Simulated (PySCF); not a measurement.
# From one method to the next for Ga2, part 3 of 3

PySCF 2.14.0; each run moves one setting of the base script, with the edits that it forces. The steps go on from the part before.

**5. Blyp (UKS)**

Edit 3 changes functional: none (Hartree–Fock) → blyp; SCF type: UHF → UKS; step after the SCF: mp2 → analyze.

input.py reads:

```python
from pyscf import gto, dft

mol = gto.M(
    atom='Ga 0 0 0; Ga 0 0 2.41',
    basis='pcseg-1',
    charge=0,
    spin=0,
    verbose=4,
)
mf = dft.UKS(mol, xc='blyp')
mf.kernel()
mf.analyze()
print('orbital energies (hartree):', [e[max(0, n-3):n+3].round(4) for e, n in zip(mf.mo_energy, mol.nelec)])
```

Started as:

```sh
$ OMP_NUM_THREADS=1 python input.py
```

The log of the run:

```text
PySCF version 2.14.0

[INPUT] verbose = 4
[INPUT] num. atoms = 2
[INPUT] num. electrons = 62
[INPUT] charge = 0
[INPUT] spin (= nelec alpha-beta = 2S) = 0
[INPUT] symmetry False subgroup None
[INPUT] Mole.unit = angstrom
[INPUT] Symbol           X                Y                Z      unit          X                Y                Z       unit  Magmom
[INPUT]  1 Ga     0.000000000000   0.000000000000   0.000000000000 AA    0.000000000000   0.000000000000   0.000000000000 Bohr   0.0
[INPUT]  2 Ga     0.000000000000   0.000000000000   2.410000000000 AA    0.000000000000   0.000000000000   4.554239960202 Bohr   0.0

nuclear repulsion = 211.012157549427
number of shells = 6
number of NR pGTOs = 164
number of NR cGTOs = 54
basis = pcseg-1
ecp = {}

******** <class 'pyscf.dft.uks.UKS'> ********
method = UKS
initial guess = minao
damping factor = 0
level_shift factor = 0
DIIS = <class 'pyscf.scf.diis.CDIIS'>
diis_start_cycle = 1
diis_space = 8
diis_damp = 0
SCF conv_tol = 1e-09
SCF conv_tol_grad = None
SCF max_cycles = 50
direct_scf = True
direct_scf_tol = 1e-13
number electrons alpha = 31  beta = 31
XC library pyscf.dft.libxc version 7.0.0
    S. Lehtola, C. Steigemann, M. J.T. Oliveira, and M. A.L. Marques.,  SoftwareX 7, 1–5 (2018)
XC functionals = blyp
    A. D. Becke.,  Phys. Rev. A 38, 3098 (1988)
    C. Lee, W. Yang, and R. G. Parr.,  Phys. Rev. B 37, 785 (1988)
    B. Miehlich, A. Savin, H. Stoll, and H. Preuss.,  Chem. Phys. Lett. 157, 200 (1989)
radial grids:
    Treutler-Ahlrichs [JCP 102, 346 (1995); DOI:10.1063/1.469408] (M4) radial grids

becke partition: Becke, JCP 88, 2547 (1988); DOI:10.1063/1.454033
pruning grids: <function nwchem_prune>
grids dens level: 3
symmetrized grids: False
atomic radii adjust function: <function treutler_atomic_radii_adjust>
small_rho_cutoff = 0
Set gradient conv threshold to 3.16228e-05
tot grids = 41808
init E= -3848.41609836562

[... the frontier-level lines of each cycle are left out ...]

cycle= 1 E= -3849.3916143035  delta_E= -0.976  |g|= 0.144  |ddm|=  1.1
cycle= 2 E= -3849.3564044793  delta_E= 0.0352  |g|= 0.151  |ddm|= 1.48
cycle= 3 E= -3849.39772262634  delta_E= -0.0413  |g|= 0.0716  |ddm|= 1.43
cycle= 4 E= -3849.41481666254  delta_E= -0.0171  |g|= 0.0275  |ddm|= 0.636
cycle= 5 E= -3849.41533444883  delta_E= -0.000518  |g|= 0.0167  |ddm|= 0.264
cycle= 6 E= -3849.41671084999  delta_E= -0.00138  |g|= 0.00591  |ddm|= 0.154
cycle= 7 E= -3849.41675781471  delta_E= -4.7e-05  |g|= 0.00145  |ddm|= 0.0228
cycle= 8 E= -3849.41676274677  delta_E= -4.93e-06  |g|= 0.000276  |ddm|= 0.00604
cycle= 9 E= -3849.41676301882  delta_E= -2.72e-07  |g|= 4e-05  |ddm|= 0.00153
cycle= 10 E= -3849.41676302873  delta_E= -9.91e-09  |g|= 5.1e-06  |ddm|= 0.000341
cycle= 11 E= -3849.41676302897  delta_E= -2.37e-10  |g|= 1.44e-06  |ddm|= 5.96e-05
Extra cycle  E= -3849.41676302903  delta_E= -6.14e-11  |g|= 1.44e-06  |ddm|= 3.04e-05
converged SCF energy = -3849.41676302903  <S^2> = 1.0027451  2S+1 = 2.2385219
**** SCF Summaries ****
Total Energy =                       -3849.416763029032609
Nuclear Repulsion Energy =             211.012157549427400
One-electron Energy =                -5787.777568606177738
Two-electron Energy =                 1727.348648027718127
Two-electron Coulomb Energy =         1877.488616252086558
DFT Exchange-Correlation Energy =     -150.139968224368431
**** MO energy ****
                             alpha | beta                alpha | beta
MO #1   energy= -370.945085399889  | -370.945085399891  occ= 1 | 1
MO #2   energy= -370.945050291088  | -370.94505029109   occ= 1 | 1
MO #3   energy= -45.2876191443752  | -45.2876191443764  occ= 1 | 1
MO #4   energy= -45.2876185303171  | -45.2876185303182  occ= 1 | 1
MO #5   energy= -40.1647378879023  | -40.164737887903   occ= 1 | 1
MO #6   energy= -40.1647064509868  | -40.1647064509874  occ= 1 | 1
MO #7   energy= -40.1642841948296  | -40.1642841948299  occ= 1 | 1
MO #8   energy= -40.1642797763879  | -40.1642797763881  occ= 1 | 1
MO #9   energy= -40.1637044593003  | -40.1637044593024  occ= 1 | 1
MO #10  energy= -40.1637000472959  | -40.1637000472981  occ= 1 | 1
MO #11  energy= -5.25028022586845  | -5.25028022587097  occ= 1 | 1
MO #12  energy= -5.25020392269387  | -5.25020392269647  occ= 1 | 1
MO #13  energy= -3.60246545380643  | -3.60246545380545  occ= 1 | 1
MO #14  energy= -3.6017423558541   | -3.6017423558535   occ= 1 | 1
MO #15  energy= -3.59820675636238  | -3.59820675636378  occ= 1 | 1
MO #16  energy= -3.59815030961443  | -3.59815030961586  occ= 1 | 1
MO #17  energy= -3.59715847493129  | -3.59715847494096  occ= 1 | 1
MO #18  energy= -3.5971025881836   | -3.59710258819332  occ= 1 | 1
MO #19  energy= -0.751280893351822 | -0.751280893334994 occ= 1 | 1
MO #20  energy= -0.744093412442043 | -0.744093412440863 occ= 1 | 1
MO #21  energy= -0.742312875664109 | -0.742312875665165 occ= 1 | 1
MO #22  energy= -0.736512877033903 | -0.736512877041062 occ= 1 | 1
MO #23  energy= -0.735681270456377 | -0.735681270471497 occ= 1 | 1
MO #24  energy= -0.735638499167801 | -0.735638499181033 occ= 1 | 1
MO #25  energy= -0.735220113162794 | -0.735220113170151 occ= 1 | 1
MO #26  energy= -0.734981304086434 | -0.734981304096686 occ= 1 | 1
MO #27  energy= -0.734648940048708 | -0.734648940065833 occ= 1 | 1
MO #28  energy= -0.733335094519757 | -0.733335094533358 occ= 1 | 1
MO #29  energy= -0.382198939480756 | -0.3821989392981   occ= 1 | 1
MO #30  energy= -0.268736169921627 | -0.268736170094055 occ= 1 | 1
MO #31  energy= -0.135460896993607 | -0.135460896957437 occ= 1 | 1
MO #32  energy= -0.13002712719137  | -0.130027127203484 occ= 0 | 0
MO #33  energy= -0.115422961553803 | -0.115422961512691 occ= 0 | 0
MO #34  energy= -0.0511579112075008 | -0.0511579113486763 occ= 0 | 0
MO #35  energy= -0.0357523740184102 | -0.0357523741345456 occ= 0 | 0
MO #36  energy= 0.0392194611114538 | 0.0392194611067794 occ= 0 | 0
MO #37  energy= 0.116750876408134  | 0.116750876452885  occ= 0 | 0
MO #38  energy= 0.183812083334338  | 0.1838120834154    occ= 0 | 0
MO #39  energy= 0.189302639927891  | 0.18930263993378   occ= 0 | 0
MO #40  energy= 0.197810789264994  | 0.197810789298056  occ= 0 | 0
MO #41  energy= 0.198646597265322  | 0.198646597385327  occ= 0 | 0
MO #42  energy= 0.201442970845728  | 0.201442970865808  occ= 0 | 0
MO #43  energy= 0.206484595588479  | 0.206484595462411  occ= 0 | 0
MO #44  energy= 0.263849255220576  | 0.263849255177302  occ= 0 | 0
MO #45  energy= 0.268455739496066  | 0.268455739422251  occ= 0 | 0
MO #46  energy= 0.273447739526376  | 0.273447739512121  occ= 0 | 0
MO #47  energy= 0.279697628555755  | 0.27969762848287   occ= 0 | 0
MO #48  energy= 0.280631920336001  | 0.280631920280163  occ= 0 | 0
MO #49  energy= 0.293381709181852  | 0.293381709074897  occ= 0 | 0
MO #50  energy= 0.295890427927098  | 0.295890427822863  occ= 0 | 0
MO #51  energy= 0.424066747766353  | 0.424066747674279  occ= 0 | 0
MO #52  energy= 0.438793787690136  | 0.438793787636223  occ= 0 | 0
MO #53  energy= 0.459053896320157  | 0.459053896328242  occ= 0 | 0
MO #54  energy= 0.633254843406106  | 0.63325484341477   occ= 0 | 0

To work with the spin densities directly, `use mulliken_meta_spin()` only printing them here.

 ** Mulliken spin pop alpha/beta on meta-lowdin orthogonal AOs **
 ** Mulliken Spin Density (per AO)  **
spin_pop of  0 Ga 1s       -0.00000
spin_pop of  0 Ga 2s       -0.00000
spin_pop of  0 Ga 3s       -0.00000
spin_pop of  0 Ga 4s       -0.00000
spin_pop of  0 Ga 5s        0.00000
spin_pop of  0 Ga 2px      -0.00000
spin_pop of  0 Ga 2py       0.00000
spin_pop of  0 Ga 2pz       0.00000
spin_pop of  0 Ga 3px      -0.00000
spin_pop of  0 Ga 3py       0.00000
spin_pop of  0 Ga 3pz       0.00000
spin_pop of  0 Ga 4px      -0.06579
spin_pop of  0 Ga 4py       0.06579
spin_pop of  0 Ga 4pz       0.00000
spin_pop of  0 Ga 5px      -0.00000
spin_pop of  0 Ga 5py       0.00000
spin_pop of  0 Ga 5pz       0.00000
spin_pop of  0 Ga 3dxy     -0.00000
spin_pop of  0 Ga 3dyz      0.00000
spin_pop of  0 Ga 3dz^2    -0.00000
spin_pop of  0 Ga 3dxz     -0.00000
spin_pop of  0 Ga 3dx2-y2    0.00000
spin_pop of  0 Ga 4dxy      0.00000
spin_pop of  0 Ga 4dyz      0.00023
spin_pop of  0 Ga 4dz^2     0.00000
spin_pop of  0 Ga 4dxz     -0.00023
spin_pop of  0 Ga 4dx2-y2   -0.00000
spin_pop of  1 Ga 1s       -0.00000
spin_pop of  1 Ga 2s       -0.00000
spin_pop of  1 Ga 3s       -0.00000
spin_pop of  1 Ga 4s       -0.00000
spin_pop of  1 Ga 5s        0.00000
spin_pop of  1 Ga 2px      -0.00000
spin_pop of  1 Ga 2py       0.00000
spin_pop of  1 Ga 2pz       0.00000
spin_pop of  1 Ga 3px      -0.00000
spin_pop of  1 Ga 3py       0.00000
spin_pop of  1 Ga 3pz       0.00000
spin_pop of  1 Ga 4px      -0.06579
spin_pop of  1 Ga 4py       0.06579
spin_pop of  1 Ga 4pz       0.00000
spin_pop of  1 Ga 5px      -0.00000
spin_pop of  1 Ga 5py       0.00000
spin_pop of  1 Ga 5pz       0.00000
spin_pop of  1 Ga 3dxy     -0.00000
spin_pop of  1 Ga 3dyz      0.00000
spin_pop of  1 Ga 3dz^2    -0.00000
spin_pop of  1 Ga 3dxz     -0.00000
spin_pop of  1 Ga 3dx2-y2    0.00000
spin_pop of  1 Ga 4dxy      0.00000
spin_pop of  1 Ga 4dyz      0.00023
spin_pop of  1 Ga 4dz^2     0.00000
spin_pop of  1 Ga 4dxz     -0.00023
spin_pop of  1 Ga 4dx2-y2   -0.00000
 ** Mulliken Spin Density (per atom)  **
spin density of  0 Ga =      0.00000
spin density of  1 Ga =     -0.00000
 ** Mulliken pop alpha/beta on meta-lowdin orthogonal AOs **
 ** Mulliken pop       alpha | beta **
pop of  0 Ga 1s        1.00000 | 1.00000
pop of  0 Ga 2s        0.99997 | 0.99997
pop of  0 Ga 3s        0.99944 | 0.99944
pop of  0 Ga 4s        0.83033 | 0.83033
pop of  0 Ga 5s        0.00200 | 0.00200
pop of  0 Ga 2px       1.00000 | 1.00000
pop of  0 Ga 2py       1.00000 | 1.00000
pop of  0 Ga 2pz       1.00000 | 1.00000
pop of  0 Ga 3px       0.99994 | 0.99994
pop of  0 Ga 3py       0.99994 | 0.99994
pop of  0 Ga 3pz       0.99992 | 0.99992
pop of  0 Ga 4px       0.21646 | 0.28225
pop of  0 Ga 4py       0.28225 | 0.21646
pop of  0 Ga 4pz       0.16611 | 0.16611
pop of  0 Ga 5px       0.00004 | 0.00004
pop of  0 Ga 5py       0.00004 | 0.00004
pop of  0 Ga 5pz       0.00143 | 0.00143
pop of  0 Ga 3dxy      0.99962 | 0.99962
pop of  0 Ga 3dyz      0.99943 | 0.99942
pop of  0 Ga 3dz^2     0.99914 | 0.99914
pop of  0 Ga 3dxz      0.99942 | 0.99943
pop of  0 Ga 3dx2-y2    0.99962 | 0.99962
pop of  0 Ga 4dxy      0.00071 | 0.00071
pop of  0 Ga 4dyz      0.00136 | 0.00113
pop of  0 Ga 4dz^2     0.00134 | 0.00134
pop of  0 Ga 4dxz      0.00113 | 0.00136
pop of  0 Ga 4dx2-y2    0.00039 | 0.00039
pop of  1 Ga 1s        1.00000 | 1.00000
pop of  1 Ga 2s        0.99997 | 0.99997
pop of  1 Ga 3s        0.99944 | 0.99944
pop of  1 Ga 4s        0.83033 | 0.83033
pop of  1 Ga 5s        0.00200 | 0.00200
pop of  1 Ga 2px       1.00000 | 1.00000
pop of  1 Ga 2py       1.00000 | 1.00000
pop of  1 Ga 2pz       1.00000 | 1.00000
pop of  1 Ga 3px       0.99994 | 0.99994
pop of  1 Ga 3py       0.99994 | 0.99994
pop of  1 Ga 3pz       0.99992 | 0.99992
pop of  1 Ga 4px       0.21646 | 0.28225
pop of  1 Ga 4py       0.28225 | 0.21646
pop of  1 Ga 4pz       0.16611 | 0.16611
pop of  1 Ga 5px       0.00004 | 0.00004
pop of  1 Ga 5py       0.00004 | 0.00004
pop of  1 Ga 5pz       0.00143 | 0.00143
pop of  1 Ga 3dxy      0.99962 | 0.99962
pop of  1 Ga 3dyz      0.99943 | 0.99942
pop of  1 Ga 3dz^2     0.99914 | 0.99914
pop of  1 Ga 3dxz      0.99942 | 0.99943
pop of  1 Ga 3dx2-y2    0.99962 | 0.99962
pop of  1 Ga 4dxy      0.00071 | 0.00071
pop of  1 Ga 4dyz      0.00136 | 0.00113
pop of  1 Ga 4dz^2     0.00134 | 0.00134
pop of  1 Ga 4dxz      0.00113 | 0.00136
pop of  1 Ga 4dx2-y2    0.00039 | 0.00039
In total            31.00000 | 31.00000
 ** Mulliken atomic charges   ( Nelec_alpha | Nelec_beta ) **
charge of  0Ga =      0.00000  (    15.50000     15.50000 )
charge of  1Ga =     -0.00000  (    15.50000     15.50000 )
Dipole moment(X, Y, Z, Debye):  0.00000,  0.00000, -0.00000
orbital energies (hartree): [array([-0.3822, -0.2687, -0.1355, -0.13  , -0.1154, -0.0512]), array([-0.3822, -0.2687, -0.1355, -0.13  , -0.1154, -0.0512])]
```

Wall time 4.5 s (1 thread of Intel Xeon 6975P-C, shared host).

Result: E(SCF) = -3849.416763 Eh, 11 cycles, ⟨S²⟩ = 1.003, μ = 0.00 D.

⟨S²⟩ = 1.00 against 0.00 for a pure state: the determinant is spin-contaminated.

**6. Comparison**

The summary covers parts 1 to 3.

```tsv
run	E(SCF) (hartree)	from base (eV)	cycles	gap (eV)	after the SCF
base	-3845.933223	0	11	5.84	MP2 correlation -3.030 eV, core frozen
tpssh (UKS)	-3849.175194	not comparable	8	0.91	n/a
pw91 (UKS)	-3849.562687	not comparable	12	0.22	n/a
blyp (UKS)	-3849.416763	not comparable	11	0.15	n/a
```

Wall time on 1 thread of Intel Xeon 6975P-C, shared host, start-up included: base 1.7 s; tpssh (UKS) 8.3 s; pw91 (UKS) 5.3 s; blyp (UKS) 4.5 s.

What this shows: The gap between the frontier levels is 0.1 eV with blyp (0 % exact exchange) and 0.9 eV with tpssh (10 %). Total energies of different functionals can't be compared with each other; differences within one functional can. The dearest run is “tpssh (UKS)”, at 8.3 s against 1.7 s.
